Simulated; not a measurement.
# CH₉N₃OSi: single points with varied inputs

How do the results and run time of CH₉N₃OSi respond when the settings are drawn wide?

Method: the settings change from run to run; program: unnamed code, Gaussian basis.

**1. The molecule**

The geometry comes from an earlier relaxation with PBE0-D4 in a triple-zeta def2 set; it is a stationary point, not always the lowest conformer.

SMILES `CO[Si](N)(N)N`, 15 atoms, charge 0, spin multiplicity 1.

Atoms are counted from 1 here; the program's logs count them from 0.

Bond lengths: C1–O2 1.404 Å, C1–H7 1.092 Å, C1–H8 1.096 Å, C1–H9 1.097 Å, O2–Si3 1.646 Å, Si3–N4 1.717 Å, Si3–N5 1.708 Å, Si3–N6 1.705 Å, N4–H10 1.007 Å, N4–H11 1.007 Å, N5–H12 1.006 Å, N5–H13 1.005 Å, N6–H14 1.006 Å, N6–H15 1.005 Å. Angles: O2–C1–H7 108.5°, O2–C1–H8 111.8°, O2–C1–H9 111.3°, H7–C1–H8 108.6°, H7–C1–H9 108.3°, H8–C1–H9 108.2°, C1–O2–Si3 123.4°, O2–Si3–N4 105.8°, O2–Si3–N5 100.9°, O2–Si3–N6 119.4°, N4–Si3–N5 122.5°, N4–Si3–N6 103.2°, N5–Si3–N6 106.4°, Si3–N4–H10 119.7°, Si3–N4–H11 119.8°, H10–N4–H11 111.0°, Si3–N5–H12 119.3°, Si3–N5–H13 121.3° and more.

**2. B97M-V/def2-mTZVP**

Options: multiplicity 3, a point charge of 2.00 e beside it, high accuracy.

Input file in.yaml:

```yaml
crystal:
  periodic: [false, false, false]
  atoms:
    - {symbol: C, position_ang: [0.212081, -0.951558, 1.938875]}
    - {symbol: O, position_ang: [0.446781, 0.207901, 1.182956]}
    - {symbol: Si, position_ang: [0.000542, 0.369152, -0.393047]}
    - {symbol: N, position_ang: [0.802627, -0.892362, -1.237056]}
    - {symbol: N, position_ang: [0.351642, 2.018940, -0.659702]}
    - {symbol: N, position_ang: [-1.633237, 0.149092, -0.826328]}
    - {symbol: H, position_ang: [0.705295, -0.840085, 2.907060]}
    - {symbol: H, position_ang: [0.607179, -1.846946, 1.445633]}
    - {symbol: H, position_ang: [-0.859648, -1.102815, 2.114677]}
    - {symbol: H, position_ang: [1.774436, -1.078791, -1.049992]}
    - {symbol: H, position_ang: [0.580470, -1.069214, -2.202848]}
    - {symbol: H, position_ang: [1.035219, 2.476259, -0.080347]}
    - {symbol: H, position_ang: [0.311099, 2.418621, -1.581387]}
    - {symbol: H, position_ang: [-2.315884, 0.857157, -0.617291]}
    - {symbol: H, position_ang: [-2.040402, -0.766150, -0.911902]}
basis:
  gaussian: {orbitals: def2-mTZVP, point_charges: [{charge: 2.00, position_ang: [5.151, -0.712, -0.373]}]}
magnetization: {spin_polarized: true, initial_magnetization: 2}
hamiltonian: {xc: {name: B97M-V}}
accuracy: high
output: {forces: true}
```

Started as:

```console
> dft run in.yaml --threads 4 --pin off --events-out ev --progress --plain --max-ram 11315MiB
```

Output (excerpt; [...] marks lines left out):

```text
Functional definition: B97M-V
  name "B97M-V"
  cite "Mardirossian & Head-Gordon, J. Chem. Phys. 142, 074111 (2015) doi:10.1063/1.4907719"
  cite "Becke, J. Chem. Phys. 107, 8554 (1997) doi:10.1063/1.475007"
  cite "Vydrov & Van Voorhis, J. Chem. Phys. 133, 244103 (2010) doi:10.1063/1.3521275"
  # Of w^i u^j: cxij and so on, Table III.
[...]
  gx(w, u) = cx00 + cx01*u + cx02*u^2 + (cx10 + cx11*u)*w
  gss(w, u) = css00 + css02*u^2 + css10*w + (css32*w^3 + css42*w^4)*u^2
  gos(w, u) = cos00 + cos01*u + cos03*u^3 + cos10*w + cos32*w^3*u^2
[...]
      + integral(e_c_pw_mod_opposite_spin*gos(b97_w_opposite, b97_u_opposite)) + vv10(b, c)
3096 factors; integrals over basis functions are off by at most 2.1e-8 eV
[...]
mean field -15577.77275391 eV, -572.4725897126 hartree, gradient 3.7e-8 eV, S^2 2.007207; 6 other end points of the search recorded, 0 dependent functions left out
[...]
reference -15577.77276139 eV, -572.4725899874 hartree; 30, 28 occupied and 119, 121 virtual orbitals, 3096 factors
Total energy: -15577.77276139 eV, -572.4725899874 hartree
Atom 0 at     0.212081    -0.951558     1.938875 Å, force    -0.242591    -0.769431     0.515148 eV/Å
Atom 1 at     0.446781     0.207901     1.182956 Å, force    -0.013504     0.725378    -0.782950 eV/Å
Atom 2 at     0.000542     0.369152    -0.393047 Å, force    -0.798620    -0.173925     1.470445 eV/Å
Atom 3 at     0.802627    -0.892362    -1.237056 Å, force    -0.849888     0.266074    -0.456672 eV/Å
Atom 4 at     0.351642     2.018940    -0.659702 Å, force     0.448263    -0.238444    -0.352368 eV/Å
Atom 5 at    -1.633237     0.149092    -0.826328 Å, force     0.442464     0.117894     0.175101 eV/Å
Atom 6 at     0.705295    -0.840085     2.907060 Å, force    -0.140628     0.000472    -0.192983 eV/Å
Atom 7 at     0.607179    -1.846946     1.445633 Å, force    -0.017234     0.134539     0.079306 eV/Å
Atom 8 at    -0.859648    -1.102815     2.114677 Å, force     0.232748     0.072423     0.021036 eV/Å
Atom 9 at     1.774436    -1.078791    -1.049992 Å, force     3.681965     0.339733     0.536174 eV/Å
Atom 10 at     0.580470    -1.069214    -2.202848 Å, force    -0.253303    -0.526423    -0.502439 eV/Å
Atom 11 at     1.035219     2.476259    -0.080347 Å, force    -0.005391     0.225551     0.112889 eV/Å
Atom 12 at     0.311099     2.418621    -1.581387 Å, force    -0.046631     0.224921    -0.135360 eV/Å
Atom 13 at    -2.315884     0.857157    -0.617291 Å, force    -0.262981    -0.006951     0.153629 eV/Å
Atom 14 at    -2.040402    -0.766150    -0.911902 Å, force    -0.171757    -0.047897    -0.299426 eV/Å
Dipole moment:    -2.177139     0.870113    -0.049590 e Å
```

Run time: 91 s. Hardware: 4 threads of Arm Neoverse V2, shared host; peak memory 1.6 GiB.

Largest force 3.736 eV/Å, dipole 11.26 D, ⟨S²⟩ 2.007.

**3. wB97X/def2-mTZVPP**

Set apart from the defaults: finite nuclei, high accuracy, the search for lower states set to off.

in.yaml: that of step 2 with these lines changed.

```diff
@@ -19,6 +19,5 @@
 basis:
-  gaussian: {orbitals: def2-mTZVP, point_charges: [{charge: 2.00, position_ang: [5.151, -0.712, -0.373]}]}
-magnetization: {spin_polarized: true, initial_magnetization: 2}
-hamiltonian: {xc: {name: B97M-V}}
+  gaussian: {orbitals: def2-mTZVPP, nuclear_model: gaussian}
+hamiltonian: {xc: {name: wB97X}}
 accuracy: high
-output: {forces: true}
+scf: {lower_state_search: off}
```

Same command.

Output (excerpt; [...] marks lines left out):

```text
Functional definition: wB97X
  name "wB97X"
  cite "Chai & Head-Gordon, J. Chem. Phys. 128, 084106 (2008) doi:10.1063/1.2834918"
  cite "Becke, J. Chem. Phys. 107, 8554 (1997) doi:10.1063/1.475007"
[...]
  # The coefficients of nought are those of the uniform gas.
[...]
      + exact_x_lr(omega)
[...]
      + integral(e_c_pw_opposite_spin*poly(b97_u_opposite, 1, cos1, cos2, cos3, cos4))
[...]
3919 factors; integrals over basis functions are off by at most 2.2e-8 eV
551 factors; integrals over basis functions are off by at most 2.0e-9 eV
[...]
mean field -15583.35745231 eV, -572.6778235934 hartree, gradient 3.8e-8 eV, S^2 0.000000; 0 other end points of the search recorded, 0 dependent functions left out
reference -15583.35744903 eV, -572.6778234727 hartree; 29, 29 occupied and 158, 158 virtual orbitals, 3919 factors
Total energy: -15583.35744903 eV, -572.6778234727 hartree
Checks for a lower state left out: stability, starts, cluster_reference, orbital_swaps, neighbouring_geometries, increment
```

It took 15 s on 4 threads of Arm Neoverse V2, shared host; peak memory 1.2 GiB.

**4. SVWN5/cc-pVDZ**

in.yaml: that of step 3 with these lines changed.

```diff
@@ -19,5 +19,3 @@
 basis:
-  gaussian: {orbitals: def2-mTZVPP, nuclear_model: gaussian}
-hamiltonian: {xc: {name: wB97X}}
-accuracy: high
-scf: {lower_state_search: off}
+  gaussian: {orbitals: cc-pVDZ}
+hamiltonian: {xc: {name: SVWN5}}
```

The command is unchanged.

Output:

```text
Functional definition: SVWN5
  name "SVWN5"
  cite "Dirac, Proc. Camb. Phil. Soc. 26, 376 (1930) doi:10.1017/S0305004100016108"
  cite "Slater, Phys. Rev. 81, 385 (1951) doi:10.1103/PhysRev.81.385"
  cite "Vosko, Wilk & Nusair, Can. J. Phys. 58, 1200 (1980) doi:10.1139/p80-159"
  exchange = slater_x
  correlation = vwn5_c
1669 factors; their error is unknown
mean field evaluation 1: about -15463.0133 eV, gradient 1.1e2 eV
mean field evaluation 2: about -15418.9188 eV, gradient 1.7e2 eV
mean field evaluation 4: about -15487.7528 eV, gradient 1.2e1 eV
mean field evaluation 8: about -15488.0235 eV, gradient 1.5e-1 eV
mean field evaluation 16: about -15487.9712 eV, gradient 1.4e-4 eV
mean field -15487.97119520 eV, -569.1724432997 hartree, gradient 1.5e-5 eV, S^2 0.000000; 0 other end points of the search recorded, 0 dependent functions left out
reference -15487.97123526 eV, -569.1724447718 hartree; 29, 29 occupied and 104, 104 virtual orbitals, 1669 factors
Total energy: -15487.97123526 eV, -569.1724447718 hartree
```

Run time: 0.75 s. Hardware: 4 threads of Arm Neoverse V2, shared host.

**5. B97/6-31G***

This run has density fitting with cc-pVTZ-jkfit.

in.yaml: that of step 4 with these lines changed.

```diff
@@ -19,3 +19,4 @@
 basis:
-  gaussian: {orbitals: cc-pVDZ}
-hamiltonian: {xc: {name: SVWN5}}
+  gaussian: {orbitals: "6-31G*", fitting: {mean_field: cc-pVTZ-jkfit}}
+hamiltonian: {xc: {name: B97}}
+output: {forces: true}
```

Same command.

Output (excerpt; [...] marks lines left out):

```text
Functional definition: B97
  name "B97"
  cite "Becke, J. Chem. Phys. 107, 8554 (1997) doi:10.1063/1.475007"
[...]
      + integral(e_c_pw_opposite_spin*poly(b97_u_opposite, cos0, cos1, cos2))
786 factors; integrals over basis functions are off by at most 1.1e-1 eV
[...]
mean field -15577.29610381 eV, -572.4550731445 hartree, gradient 6.5e-5 eV, S^2 0.000000; 0 other end points of the search recorded, 0 dependent functions left out
[...]
reference -15577.29612483 eV, -572.4550739171 hartree; 29, 29 occupied and 83, 83 virtual orbitals, 786 factors
Total energy: -15577.29612483 eV, -572.4550739171 hartree
Atom 0 at     0.212081    -0.951558     1.938875 Å, force    -0.022639    -0.126231     0.042277 eV/Å
Atom 1 at     0.446781     0.207901     1.182956 Å, force     0.283548     0.235454     0.521419 eV/Å
[...]
Atom 5 at    -1.633237     0.149092    -0.826328 Å, force    -0.219863     0.006288    -0.229845 eV/Å
Atom 6 at     0.705295    -0.840085     2.907060 Å, force     0.079229     0.014055     0.164668 eV/Å
Atom 7 at     0.607179    -1.846946     1.445633 Å, force     0.058805    -0.150596    -0.053093 eV/Å
Atom 8 at    -0.859648    -1.102815     2.114677 Å, force    -0.172087    -0.037603     0.040110 eV/Å
Atom 9 at     1.774436    -1.078791    -1.049992 Å, force     0.273499    -0.042127     0.053588 eV/Å
Atom 10 at     0.580470    -1.069214    -2.202848 Å, force    -0.052175    -0.041402    -0.281862 eV/Å
Atom 11 at     1.035219     2.476259    -0.080347 Å, force     0.192595     0.122340     0.155815 eV/Å
Atom 12 at     0.311099     2.418621    -1.581387 Å, force    -0.001697     0.105013    -0.264006 eV/Å
Atom 13 at    -2.315884     0.857157    -0.617291 Å, force    -0.182973     0.197090     0.068776 eV/Å
Atom 14 at    -2.040402    -0.766150    -0.911902 Å, force    -0.127068    -0.257785    -0.017991 eV/Å
Dipole moment:     0.020640    -0.128062    -0.242582 e Å
```

Run time: 3 s. Hardware: 4 threads of Arm Neoverse V2, shared host; peak memory 0.26 GiB.

Largest force 0.639 eV/Å, dipole 1.32 D.

**6. wB97M-V/def2-SVP**

This run has charge -1, multiplicity 2, density fitting with cc-pVTZ-jkfit.

in.yaml: that of step 5 with these lines changed.

```diff
@@ -19,4 +19,6 @@
 basis:
-  gaussian: {orbitals: "6-31G*", fitting: {mean_field: cc-pVTZ-jkfit}}
-hamiltonian: {xc: {name: B97}}
+  gaussian: {orbitals: def2-SVP, fitting: {mean_field: cc-pVTZ-jkfit}}
+total_charge: -1
+magnetization: {spin_polarized: true, initial_magnetization: 1}
+hamiltonian: {xc: {name: wB97M-V}}
 output: {forces: true}
```

The command is unchanged.

Output:

```text
Functional definition: wB97M-V
  name "wB97M-V"
  cite "Mardirossian & Head-Gordon, J. Chem. Phys. 144, 214110 (2016) doi:10.1063/1.4952647"
  cite "Becke, J. Chem. Phys. 107, 8554 (1997) doi:10.1063/1.475007"
  cite "Vydrov & Van Voorhis, J. Chem. Phys. 133, 244103 (2010) doi:10.1063/1.3521275"
  # Of w^i u^j: cxij and so on, Table III.
  parameter omega = 0.3/bohr
  parameter cx = 0.15
  parameter cx01 = 1.007
  parameter cx10 = 0.259
  parameter css00 = 0.443
  parameter css04 = -1.437
  parameter css10 = -4.535
  parameter css20 = -3.390
  parameter css43 = 4.278
  parameter cos00 = 1.000
  parameter cos10 = 1.358
  parameter cos20 = 2.924
  parameter cos21 = -8.812
  parameter cos60 = -1.390
  parameter cos61 = 9.142
  parameter b = 6.0
  parameter c = 0.01
  gx(w, u) = 1 - cx + cx01*u + cx10*w
  gss(w, u) = css00 + css04*u^4 + css10*w + css20*w^2 + css43*w^4*u^3
  gos(w, u) = cos00 + cos10*w + (cos20 + cos21*u)*w^2 + (cos60 + cos61*u)*w^6
  exchange = spin_sum(e_x_unif_sr(omega)*gx(b97_w, b97_u_x)) + cx*exact_x_sr(omega) + exact_x_lr(omega)
  correlation = spin_sum(e_c_pw_mod_same_spin*gss(b97_w, b97_u_same))
      + integral(e_c_pw_mod_opposite_spin*gos(b97_w_opposite, b97_u_opposite)) + vv10(b, c)
786 factors; integrals over basis functions are off by at most 1.2e-1 eV
786 factors; integrals over basis functions are off by at most 3.3e-7 eV
mean field evaluation 1: about -15560.0083 eV, gradient 4.0e1 eV
mean field evaluation 2: about -15561.8242 eV, gradient 3.4e1 eV
mean field evaluation 4: about -15566.4164 eV, gradient 8.9e-1 eV
mean field evaluation 8: about -15566.4329 eV, gradient 1.3e-1 eV
mean field evaluation 16: about -15566.4351 eV, gradient 3.3e-3 eV
mean field evaluation 32: about -15566.4351 eV, gradient 5.4e-5 eV
mean field -15566.43510873 eV, -572.0559389372 hartree, gradient 1.8e-5 eV, S^2 0.750509; 6 other end points of the search recorded, 0 dependent functions left out
the calculation of the forces begins
reference -15566.43515721 eV, -572.0559407186 hartree; 30, 29 occupied and 103, 104 virtual orbitals, 786 factors
Total energy: -15566.43515721 eV, -572.0559407186 hartree
Atom 0 at     0.212081    -0.951558     1.938875 Å, force     0.153495     0.573364    -0.317806 eV/Å
Atom 1 at     0.446781     0.207901     1.182956 Å, force     0.357690    -0.121061     1.524458 eV/Å
Atom 2 at     0.000542     0.369152    -0.393047 Å, force    -0.292476    -0.510838    -1.286325 eV/Å
Atom 3 at     0.802627    -0.892362    -1.237056 Å, force    -0.220087    -0.321032     0.610835 eV/Å
Atom 4 at     0.351642     2.018940    -0.659702 Å, force    -0.279328     0.644380     0.340700 eV/Å
Atom 5 at    -1.633237     0.149092    -0.826328 Å, force     0.012972     0.389253    -0.244493 eV/Å
Atom 6 at     0.705295    -0.840085     2.907060 Å, force     0.245584     0.048698     0.453913 eV/Å
Atom 7 at     0.607179    -1.846946     1.445633 Å, force     0.087434    -0.336241    -0.230421 eV/Å
Atom 8 at    -0.859648    -1.102815     2.114677 Å, force    -0.446293    -0.119018    -0.034523 eV/Å
Atom 9 at     1.774436    -1.078791    -1.049992 Å, force     1.111777    -0.164771     0.254097 eV/Å
Atom 10 at     0.580470    -1.069214    -2.202848 Å, force    -0.371463    -0.088401    -1.060379 eV/Å
Atom 11 at     1.035219     2.476259    -0.080347 Å, force     0.552291     0.292159     0.390593 eV/Å
Atom 12 at     0.311099     2.418621    -1.581387 Å, force    -0.009434     0.050739    -0.587614 eV/Å
Atom 13 at    -2.315884     0.857157    -0.617291 Å, force    -0.616520     0.665956     0.243733 eV/Å
Atom 14 at    -2.040402    -0.766150    -0.911902 Å, force    -0.285642    -1.003188    -0.056768 eV/Å
Dipole moment:     0.123664     0.184082     0.324321 e Å
```

Run time: 22 s. Hardware: 4 threads of Arm Neoverse V2, shared host; peak memory 0.8 GiB.

Largest force 1.571 eV/Å, ⟨S²⟩ 0.751.

[end of part 1 of 2]
